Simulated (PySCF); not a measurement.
**C3H8O3S: NMR shifts, electronic excitations and K edges in gas and solvents**

Aim: compute the NMR shifts, electronic excitations and K edges of C3H8O3S (`CC(C)S(=O)(=O)O`), and see what a dielectric continuum does where one was used.

The runs use PySCF 2.14.0, with density-fitted response routines of our own; the level of theory stands in each step. All values are computed, except where a source is named. Atoms count from 0, in the outputs and in this text.

**Measured values to compare with.**

From Pretsch, Buehlmann, Badertscher, Structure Determination of Organic Compounds, 4th ed. (2009), for a solution: 13C shift of C1 against TMS 52.9 ppm; 13C shift of C0, C2 against TMS 16.8 ppm.

The results are compared with them further down.

## 1. The starting structure

15 atoms, charge 0, multiplicity 1; geometry from: GFN2-xTB. The atoms were then displaced at random by about 0.01 Å, so the start is not that level's minimum.

Bonds of the start (Å): C0–C1 1.49, C1–C2 1.50, C1–S3 1.78, S3–O4 1.44, S3–O5 1.43, S3–O6 1.64, C0–H7 1.10, C0–H8 1.07, C0–H9 1.12, C1–H10 1.10, C2–H11 1.07, C2–H12 1.08, C2–H13 1.10, O6–H14 0.97.

## 2. Geometry optimisation at PBE0-D3(BJ)/def2-SVP

The job: settings as JSON, then the geometry in Å.

```
{"job": {"xc": "PBE0", "basis": "def2-SVP", "d3": "d3bj", "grid": 1, "shake": 0.01, "kind": "geom"}, "charge": 0, "multiplicity": 1}
C      0.445510     1.435080    -0.242110
C      0.390120     0.074560     0.359710
C      1.419350    -0.868670    -0.200970
S     -1.166940    -0.650000    -0.092080
O     -1.397210    -1.916180     0.562260
O     -1.391060    -0.587300    -1.503380
O     -2.217030     0.389600     0.620510
H      1.407090     1.941800    -0.094490
H      0.234410     1.383390    -1.294650
H     -0.355290     2.079080     0.200850
H      0.393560     0.095850     1.458560
H      1.337620    -0.926410    -1.266350
H      1.265120    -1.850450     0.213640
H      2.428210    -0.520680     0.053370
H     -2.808780    -0.097050     1.217890
```

Run with:

```bash
> OMP_NUM_THREADS=1 python probes_run.py task.json out
```

This one command runs all jobs of the session in turn.

The log of the run:

```text
step   0  E = -742.04722772  max force = 0.036251
step   1  E = -742.05360702  max force = 0.018718
step   2  E = -742.05435470  max force = 0.006214
step   3  E = -742.05455122  max force = 0.001253
step   4  E = -742.05457409  max force = 0.000432
step   5  E = -742.05460263  max force = 0.001647
step   6  E = -742.05460128  max force = 0.002510
step   7  E = -742.05460719  max force = 0.001660
step   8  E = -742.05461525  max force = 0.000215
optimisation converged
```

Run time: 1.7 min. Hardware: 1 thread of Arm Neoverse V1, shared host; peak memory 0.62 GiB.

Relaxation path:

```tsv
step	energy from step 0 (eV)	largest force component (eV/Å)
0	0.0000	1.8641
1	-0.1736	0.9625
2	-0.1939	0.3195
3	-0.1993	0.0644
4	-0.1999	0.0222
5	-0.2007	0.0847
6	-0.2006	0.1291
7	-0.2008	0.0854
8	-0.2010	0.0111
```

Close pairs (by a distance rule), those that changed most:

```tsv
bond	before (Å)	after (Å)	change (Å)
C2–H11	1.070	1.100	+0.030
C0–C1	1.489	1.517	+0.029
C0–H8	1.075	1.100	+0.025
C1–S3	1.776	1.800	+0.025
C2–H12	1.077	1.099	+0.022
C0–H9	1.119	1.099	-0.020
C1–C2	1.504	1.521	+0.017
S3–O5	1.430	1.447	+0.017
```

The final coordinates are the input of the step that follows.

```tsv
at the end point	value
point group (found at 0.08 Å tolerance)	C1
rotational constants (GHz, main isotopes)	3.104, 2.053, 1.719
dipole moment (D)	3.77
```

## 3. NMR shieldings: PBE0/pcSseg-1 in chloroform

The job: settings as JSON, then the geometry in Å.

```
{"job": {"kind": "nmr", "xc": "PBE0", "basis": "pcSseg-1", "solvent": "chloroform", "pop": true}, "charge": 0, "multiplicity": 1}
C      0.593198     1.408813    -0.272458
C      0.358428     0.022261     0.297444
C      1.305066    -1.037028    -0.246915
S     -1.320525    -0.518097    -0.063783
O     -1.589744    -1.760129     0.645841
O     -1.555505    -0.386170    -1.485586
O     -2.201824     0.634316     0.681121
H      1.602540     1.750638     0.000746
H      0.514597     1.388667    -1.368970
H     -0.136350     2.132854     0.115643
H      0.388400     0.032242     1.399277
H      1.217504    -1.104554    -1.341447
H      1.089064    -2.024558     0.183738
H      2.340941    -0.764247     0.002294
H     -2.630111     0.202693     1.436503
```

With the program's defaults for keys left out, this is: GIAO PBE0/pcSseg-1 NMR shielding, non-relativistic, IEF-PCM chloroform.

The log of the run:

```text
coarse grid: 13104 points
cycle   1  E = -742.0552658705  dE =  1.511e+00  |g| = 1.206e+00  |ddm| = 3.570e+00
cycle   2  E = -741.6026782310  dE =  4.526e-01  |g| = 2.003e+00  |ddm| = 2.239e+00
cycle   3  E = -742.3052684632  dE = -7.026e-01  |g| = 2.023e-01  |ddm| = 1.543e+00
cycle   4  E = -742.3126728225  dE = -7.404e-03  |g| = 7.730e-02  |ddm| = 1.927e-01
cycle   5  E = -742.3136403990  dE = -9.676e-04  |g| = 2.272e-02  |ddm| = 5.738e-02
cycle   6  E = -742.3137455770  dE = -1.052e-04  |g| = 4.697e-03  |ddm| = 2.022e-02
cycle   7  E = -742.3137499246  dE = -4.348e-06  |g| = 1.527e-03  |ddm| = 4.592e-03
final grid: 121976 points
cycle   8  E = -742.3881584713  dE = -2.908e-05  |g| = 1.253e-02  |ddm| = 2.788e-02
cycle   9  E = -742.3881267295  dE =  3.174e-05  |g| = 1.768e-02  |ddm| = 2.394e-02
cycle  10  E = -742.3881906825  dE = -6.395e-05  |g| = 2.104e-03  |ddm| = 1.419e-02
cycle  11  E = -742.3881914985  dE = -8.161e-07  |g| = 3.361e-04  |ddm| = 1.717e-03
cycle  12  E = -742.3881915150  dE = -1.643e-08  |g| = 1.745e-04  |ddm| = 3.541e-04
cycle  13  E = -742.3881915203  dE = -5.363e-09  |g| = 4.050e-05  |ddm| = 1.362e-04
cycle  14  E = -742.3881915206  dE = -2.854e-10  |g| = 1.421e-05  |ddm| = 3.546e-05
converged SCF energy = -742.3881915206

GIAO shielding tensors (ppm)
atom      isotropic    diamagn.    paramagn.     s11        s22        s33       span
  0 C      167.135     248.913     -81.778    155.562    158.773    187.068     31.506
  1 C      121.897     255.913    -134.016     98.370    105.481    161.839     63.469
  2 C      168.372     248.839     -80.467    157.024    160.478    187.615     30.591
  3 S      146.345    1051.614    -905.269     20.673    139.501    278.860    258.187
  4 O      108.805     401.531    -292.726     54.452    102.500    169.462    115.010
  5 O      122.168     401.372    -279.204     84.132    117.260    165.112     80.980
  6 O      131.438     394.946    -263.508     32.011     75.291    287.013    255.001
  7 H       29.951      29.661       0.290     25.506     27.370     36.978     11.473
  8 H       29.957      30.731      -0.773     26.460     28.632     34.781      8.321
  9 H       29.491      30.098      -0.608     24.451     28.554     35.467     11.017
 10 H       28.133      33.276      -5.143     26.283     26.610     31.505      5.222
 11 H       30.019      30.440      -0.420     26.258     28.765     35.035      8.777
 12 H       29.541      30.150      -0.610     24.459     28.369     35.794     11.336
 13 H       29.971      29.541       0.430     25.552     27.410     36.951     11.399
 14 H       26.291      29.768      -3.477     20.923     21.808     36.142     15.219
```

Run time: 22 s. Hardware: 1 thread of Arm Neoverse V1, shared host; peak memory 0.91 GiB.

The references, computed at this level on geometries of the same kind, shield at (ppm): 1H TMS 31.25, 13C TMS 185.2, 17O H2O 341.0, 33S CS2 495. Their shielding less the atom's gives the shift. The references are single molecules in the same continuum, so shifts against H2O, NH3, PH3, H3PO4 or CFCl3 are not on the usual liquid scales and can be off by tens of ppm. Atoms listed in one row are averaged.

```tsv
atoms	environment	σ (ppm)	δ (ppm)	measured
C1	sp3 CH bonded to S	121.9	63.3	52.9
C0, C2	methyl carbon	167.8	17.4	16.8
H14	hydrogen on an oxygen bonded to S	26.29	4.96	–
H10	hydrogen on an sp3 CH bonded to S	28.13	3.11	–
H7, H8, H9, H11, H12, H13	hydrogen on a methyl carbon	29.82	1.43	–
S3	sulfonyl sulfur	146	349	–
O4, O5	S=O oxygen	115.5	225.5	–
O6	oxygen bonded to S, H	131.4	209.5	–
```

Sources of the measured values: solution, not stated per compound (mostly CDCl3 or CCl4); Pretsch, Buehlmann, Badertscher, Structure Determination of Organic Compounds, 4th ed. (2009), against TMS.

The run also stored atomic charges by several schemes (e):

```tsv
atoms	Mulliken	IAO	Hirshfeld	ESP fit
C0, C2	-0.24	-0.42	-0.11	-0.48
C1	-0.48	-0.28	-0.02	0.22
S3	1.22	2.11	0.56	1.04
O4, O5	-0.56	-0.88	-0.33	-0.54
O6	-0.47	-0.73	-0.20	-0.59
```

Mayer bond orders: C0–C1 1.00, C1–C2 1.01, C1–S3 0.87, S3–O4 1.71, S3–O5 1.75, S3–O6 0.94.

## 4. NMR shieldings: PBE0/pcSseg-1 in dichloromethane

The job, as its differences from that of step 3:

```diff
@@ -1,2 +1,2 @@
-{"job": {"kind": "nmr", "xc": "PBE0", "basis": "pcSseg-1", "solvent": "chloroform", "pop": true}, "charge": 0, "multiplicity": 1}
+{"job": {"kind": "nmr", "xc": "PBE0", "basis": "pcSseg-1", "solvent": "dichloromethane", "pop": false}, "charge": 0, "multiplicity": 1}
 C      0.593198     1.408813    -0.272458
```

Level: GIAO PBE0/pcSseg-1 NMR shielding, non-relativistic, IEF-PCM dichloromethane.

The log of the run:

```text
coarse grid: 13104 points
cycle   1  E = -742.0591891458  dE =  1.507e+00  |g| = 1.204e+00  |ddm| = 3.570e+00
cycle   2  E = -741.6191056554  dE =  4.401e-01  |g| = 1.985e+00  |ddm| = 2.208e+00
cycle   3  E = -742.3080992943  dE = -6.890e-01  |g| = 1.949e-01  |ddm| = 1.515e+00
cycle   4  E = -742.3149662168  dE = -6.867e-03  |g| = 7.558e-02  |ddm| = 1.859e-01
cycle   5  E = -742.3158979589  dE = -9.317e-04  |g| = 2.196e-02  |ddm| = 5.572e-02
cycle   6  E = -742.3159956603  dE = -9.770e-05  |g| = 4.474e-03  |ddm| = 1.934e-02
cycle   7  E = -742.3159996741  dE = -4.014e-06  |g| = 1.353e-03  |ddm| = 4.330e-03
final grid: 121976 points
cycle   8  E = -742.3903993529  dE = -2.939e-05  |g| = 1.246e-02  |ddm| = 2.787e-02
cycle   9  E = -742.3903693787  dE =  2.997e-05  |g| = 1.737e-02  |ddm| = 2.357e-02
cycle  10  E = -742.3904313598  dE = -6.198e-05  |g| = 1.994e-03  |ddm| = 1.385e-02
cycle  11  E = -742.3904320961  dE = -7.362e-07  |g| = 3.123e-04  |ddm| = 1.634e-03
cycle  12  E = -742.3904321099  dE = -1.389e-08  |g| = 1.672e-04  |ddm| = 3.280e-04
cycle  13  E = -742.3904321148  dE = -4.886e-09  |g| = 3.838e-05  |ddm| = 1.297e-04
cycle  14  E = -742.3904321151  dE = -2.572e-10  |g| = 1.224e-05  |ddm| = 3.238e-05
converged SCF energy = -742.3904321151

GIAO shielding tensors (ppm)
atom      isotropic    diamagn.    paramagn.     s11        s22        s33       span
  0 C      167.210     248.949     -81.739    155.689    158.770    187.170     31.481
  1 C      121.728     255.893    -134.165     97.899    105.191    162.095     64.197
  2 C      168.467     248.881     -80.414    157.158    160.553    187.691     30.533
  3 S      145.357    1051.636    -906.279     21.695    140.185    274.191    252.496
  4 O      110.440     401.654    -291.214     56.264    103.831    171.226    114.962
  5 O      124.255     401.588    -277.333     85.857    119.969    166.939     81.082
  6 O      131.778     395.079    -263.301     31.960     75.978    287.397    255.438
  7 H       29.893      29.604       0.289     25.433     27.298     36.949     11.516
  8 H       29.987      30.765      -0.778     26.488     28.668     34.805      8.317
  9 H       29.498      30.110      -0.613     24.456     28.556     35.481     11.025
 10 H       28.048      33.180      -5.132     26.185     26.503     31.455      5.270
 11 H       30.040      30.465      -0.425     26.278     28.791     35.053      8.775
 12 H       29.561      30.175      -0.614     24.478     28.388     35.817     11.339
 13 H       29.914      29.487       0.427     25.479     27.341     36.921     11.442
 14 H       26.135      29.649      -3.514     20.713     21.639     36.052     15.339
```

Wall time 21 s (1 thread of Arm Neoverse V1, shared host); peak memory 0.85 GiB.

This run: δ C1 63.6, C0 17.5, S3 350, O4 224.7, H14 5.11, H10 3.20 ppm (means over like atoms).

## 5. Shielding tensors: PBE0/pcSseg-1 in methanol

The job, as its differences from that of step 4:

```diff
@@ -1,2 +1,2 @@
-{"job": {"kind": "nmr", "xc": "PBE0", "basis": "pcSseg-1", "solvent": "dichloromethane", "pop": false}, "charge": 0, "multiplicity": 1}
+{"job": {"kind": "nmr", "xc": "PBE0", "basis": "pcSseg-1", "solvent": "methanol", "pop": false}, "charge": 0, "multiplicity": 1}
 C      0.593198     1.408813    -0.272458
```

Level: GIAO PBE0/pcSseg-1 NMR shielding, non-relativistic, IEF-PCM methanol.

The log of the run:

```text
coarse grid: 13104 points
cycle   1  E = -742.0626450626  dE =  1.504e+00  |g| = 1.202e+00  |ddm| = 3.570e+00
cycle   2  E = -741.6330681908  dE =  4.296e-01  |g| = 1.969e+00  |ddm| = 2.182e+00
cycle   3  E = -742.3106188980  dE = -6.776e-01  |g| = 1.887e-01  |ddm| = 1.492e+00
cycle   4  E = -742.3170492259  dE = -6.430e-03  |g| = 7.415e-02  |ddm| = 1.803e-01
cycle   5  E = -742.3179517808  dE = -9.026e-04  |g| = 2.135e-02  |ddm| = 5.443e-02
cycle   6  E = -742.3180436637  dE = -9.188e-05  |g| = 4.314e-03  |ddm| = 1.865e-02
cycle   7  E = -742.3180474312  dE = -3.767e-06  |g| = 1.241e-03  |ddm| = 4.137e-03
final grid: 121976 points
cycle   8  E = -742.3924392256  dE = -2.962e-05  |g| = 1.241e-02  |ddm| = 2.786e-02
cycle   9  E = -742.3924105071  dE =  2.872e-05  |g| = 1.716e-02  |ddm| = 2.328e-02
cycle  10  E = -742.3924710443  dE = -6.054e-05  |g| = 1.919e-03  |ddm| = 1.359e-02
cycle  11  E = -742.3924717288  dE = -6.845e-07  |g| = 2.946e-04  |ddm| = 1.577e-03
cycle  12  E = -742.3924717410  dE = -1.222e-08  |g| = 1.607e-04  |ddm| = 3.088e-04
cycle  13  E = -742.3924717455  dE = -4.483e-09  |g| = 3.688e-05  |ddm| = 1.243e-04
cycle  14  E = -742.3924717457  dE = -2.390e-10  |g| = 1.061e-05  |ddm| = 3.004e-05
converged SCF energy = -742.3924717457

GIAO shielding tensors (ppm)
atom      isotropic    diamagn.    paramagn.     s11        s22        s33       span
  0 C      167.277     248.986     -81.709    155.812    158.757    187.263     31.451
  1 C      121.587     255.870    -134.283     97.495    104.919    162.346     64.850
  2 C      168.553     248.925     -80.372    157.279    160.620    187.759     30.480
  3 S      144.445    1051.655    -907.210     22.613    140.800    269.922    247.309
  4 O      111.866     401.760    -289.894     57.848    104.952    172.797    114.949
  5 O      126.158     401.788    -275.630     87.419    122.443    168.613     81.194
  6 O      132.069     395.201    -263.131     31.861     76.610    287.737    255.876
  7 H       29.837      29.550       0.287     25.363     27.228     36.920     11.556
  8 H       30.019      30.803      -0.783     26.520     28.708     34.830      8.309
  9 H       29.505      30.124      -0.619     24.463     28.558     35.494     11.031
 10 H       27.965      33.085      -5.120     26.088     26.398     31.408      5.319
 11 H       30.065      30.495      -0.430     26.303     28.819     35.072      8.769
 12 H       29.581      30.201      -0.620     24.498     28.407     35.839     11.341
 13 H       29.859      29.436       0.423     25.410     27.276     36.892     11.481
 14 H       25.991      29.541      -3.550     20.520     21.483     35.969     15.449
```

Run time: 25 s. Hardware: 1 thread of Arm Neoverse V1, shared host; peak memory 0.9 GiB.

In short: δ C1 63.9, C0 17.5, S3 351, O4 224.0, H14 5.25, H10 3.28 ppm (means over like atoms).

## 6. Nuclear shieldings: WP04/pcSseg-1 in chloroform

The job, as its differences from that of step 5:

```diff
@@ -1,2 +1,2 @@
-{"job": {"kind": "nmr", "xc": "PBE0", "basis": "pcSseg-1", "solvent": "methanol", "pop": false}, "charge": 0, "multiplicity": 1}
+{"job": {"kind": "nmr", "xc": "WP04", "basis": "pcSseg-1", "solvent": "chloroform", "pop": false}, "charge": 0, "multiplicity": 1}
 C      0.593198     1.408813    -0.272458
```

With the program's defaults for keys left out, this is: GIAO WP04/pcSseg-1 NMR shielding, non-relativistic, IEF-PCM chloroform.

The log of the run:

```text
coarse grid: 13104 points
cycle   1  E = -753.5520338407  dE =  1.523e+00  |g| = 1.695e+00  |ddm| = 3.663e+00
cycle   2  E = -752.3675407137  dE =  1.184e+00  |g| = 3.020e+00  |ddm| = 3.205e+00
cycle   3  E = -754.0082285942  dE = -1.641e+00  |g| = 4.259e-01  |ddm| = 2.478e+00
cycle   4  E = -754.0407850993  dE = -3.256e-02  |g| = 1.858e-01  |ddm| = 4.254e-01
cycle   5  E = -754.0462528265  dE = -5.468e-03  |g| = 6.472e-02  |ddm| = 1.381e-01
cycle   6  E = -754.0470487540  dE = -7.959e-04  |g| = 1.354e-02  |ddm| = 5.416e-02
cycle   7  E = -754.0470827841  dE = -3.403e-05  |g| = 4.709e-03  |ddm| = 1.284e-02
cycle   8  E = -754.0470864427  dE = -3.659e-06  |g| = 2.018e-03  |ddm| = 4.160e-03
final grid: 121976 points
cycle   9  E = -754.1504794970  dE = -4.922e-05  |g| = 1.239e-02  |ddm| = 3.180e-02
cycle  10  E = -754.1504218489  dE =  5.765e-05  |g| = 2.095e-02  |ddm| = 2.383e-02
cycle  11  E = -754.1505107842  dE = -8.894e-05  |g| = 2.925e-03  |ddm| = 1.557e-02
cycle  12  E = -754.1505124196  dE = -1.635e-06  |g| = 4.729e-04  |ddm| = 2.158e-03
cycle  13  E = -754.1505124458  dE = -2.619e-08  |g| = 3.026e-04  |ddm| = 5.161e-04
cycle  14  E = -754.1505124626  dE = -1.682e-08  |g| = 4.582e-05  |ddm| = 2.078e-04
cycle  15  E = -754.1505124629  dE = -2.779e-10  |g| = 2.580e-05  |ddm| = 4.636e-05
converged SCF energy = -754.1505124629

GIAO shielding tensors (ppm)
atom      isotropic    diamagn.    paramagn.     s11        s22        s33       span
  0 C      153.686     249.838     -96.153    142.371    145.967    172.720     30.349
  1 C      104.116     257.533    -153.417     76.971     88.128    147.249     70.278
  2 C      154.431     249.667     -95.235    143.479    146.729    173.085     29.606
  3 S      113.213    1055.329    -942.116    -15.550    105.235    249.953    265.503
  4 O       97.645     403.769    -306.124     37.248     99.976    155.711    118.463
  5 O      109.402     403.839    -294.437     63.673    114.836    149.698     86.026
  6 O      120.420     397.287    -276.866     18.592     59.795    282.874    264.281
  7 H       30.219      29.968       0.251     26.143     27.854     36.658     10.515
  8 H       30.115      31.542      -1.427     26.872     28.955     34.518      7.646
  9 H       29.751      30.726      -0.974     25.159     29.014     35.081      9.922
 10 H       28.315      33.931      -5.617     26.621     27.219     31.105      4.484
 11 H       30.179      31.229      -1.050     26.721     29.070     34.747      8.026
 12 H       29.800      30.639      -0.839     25.177     28.846     35.377     10.201
 13 H       30.225      29.812       0.413     26.178     27.878     36.620     10.443
 14 H       26.324      29.810      -3.486     21.126     22.169     35.676     14.551
```

Run time: 27 s. Hardware: 1 thread of Arm Neoverse V1, shared host; peak memory 0.87 GiB.

Key values: δ C1 69.0, C0 19.1, S3 349, O4 221.4, H14 5.22, H10 3.23 ppm (means over like atoms).

## 7. Shielding tensors: wB97X-D/pcSseg-1 in chloroform

The job, as its differences from that of step 6:

```diff
@@ -1,2 +1,2 @@
-{"job": {"kind": "nmr", "xc": "WP04", "basis": "pcSseg-1", "solvent": "chloroform", "pop": false}, "charge": 0, "multiplicity": 1}
+{"job": {"kind": "nmr", "xc": "wB97X-D", "basis": "pcSseg-1", "solvent": "chloroform", "pop": false}, "charge": 0, "multiplicity": 1}
 C      0.593198     1.408813    -0.272458
```

Level: GIAO wB97X-D/pcSseg-1 NMR shielding, non-relativistic, IEF-PCM chloroform.

The log of the run:

```text
coarse grid: 13104 points
cycle   1  E = -742.4255550124  dE =  1.714e+00  |g| = 1.266e+00  |ddm| = 3.524e+00
cycle   2  E = -742.2386132867  dE =  1.869e-01  |g| = 1.688e+00  |ddm| = 1.952e+00
cycle   3  E = -742.7130851851  dE = -4.745e-01  |g| = 1.085e-01  |ddm| = 1.120e+00
cycle   4  E = -742.7146674727  dE = -1.582e-03  |g| = 6.205e-02  |ddm| = 1.028e-01
cycle   5  E = -742.7152989752  dE = -6.315e-04  |g| = 1.069e-02  |ddm| = 3.880e-02
cycle   6  E = -742.7153209251  dE = -2.195e-05  |g| = 3.249e-03  |ddm| = 1.035e-02
cycle   7  E = -742.7153235254  dE = -2.600e-06  |g| = 6.860e-04  |ddm| = 3.099e-03
final grid: 121976 points
cycle   8  E = -742.7912320566  dE = -1.443e-04  |g| = 5.109e-03  |ddm| = 3.631e-02
cycle   9  E = -742.7912341042  dE = -2.048e-06  |g| = 5.131e-03  |ddm| = 9.224e-03
cycle  10  E = -742.7912392775  dE = -5.173e-06  |g| = 9.437e-04  |ddm| = 3.657e-03
cycle  11  E = -742.7912394248  dE = -1.473e-07  |g| = 4.241e-04  |ddm| = 1.047e-03
cycle  12  E = -742.7912394678  dE = -4.301e-08  |g| = 8.765e-05  |ddm| = 4.874e-04
cycle  13  E = -742.7912394696  dE = -1.799e-09  |g| = 3.814e-05  |ddm| = 1.190e-04
cycle  14  E = -742.7912394699  dE = -3.131e-10  |g| = 9.993e-06  |ddm| = 4.041e-05
converged SCF energy = -742.7912394699

GIAO shielding tensors (ppm)
atom      isotropic    diamagn.    paramagn.     s11        s22        s33       span
  0 C      167.030     248.864     -81.834    155.534    159.044    186.513     30.979
  1 C      121.743     256.129    -134.386     97.510    104.887    162.831     65.321
  2 C      168.278     248.794     -80.517    157.060    160.687    187.087     30.027
  3 S      139.947    1051.921    -911.974     14.776    134.580    270.486    255.710
  4 O      112.044     402.173    -290.129     56.822    106.120    173.190    116.368
  5 O      124.194     402.063    -277.870     84.836    120.090    167.656     82.820
  6 O      133.296     395.616    -262.320     33.797     77.101    288.992    255.195
  7 H       30.055      29.792       0.263     25.608     27.475     37.081     11.473
  8 H       30.037      30.936      -0.899     26.515     28.724     34.872      8.357
  9 H       29.597      30.276      -0.679     24.569     28.676     35.546     10.977
 10 H       28.316      33.475      -5.159     26.478     26.818     31.652      5.173
 11 H       30.098      30.640      -0.542     26.316     28.858     35.119      8.804
 12 H       29.646      30.311      -0.665     24.571     28.496     35.871     11.300
 13 H       30.068      29.663       0.405     25.634     27.513     37.056     11.422
 14 H       26.354      29.708      -3.354     20.974     21.887     36.203     15.229
```

Run time: 25 s. Hardware: 1 thread of Arm Neoverse V1, shared host; peak memory 0.93 GiB.

Key values: δ C1 63.5, C0 17.6, S3 354, O4 221.5, H14 5.01, H10 3.04 ppm (means over like atoms).

[end of part 1 of 2]
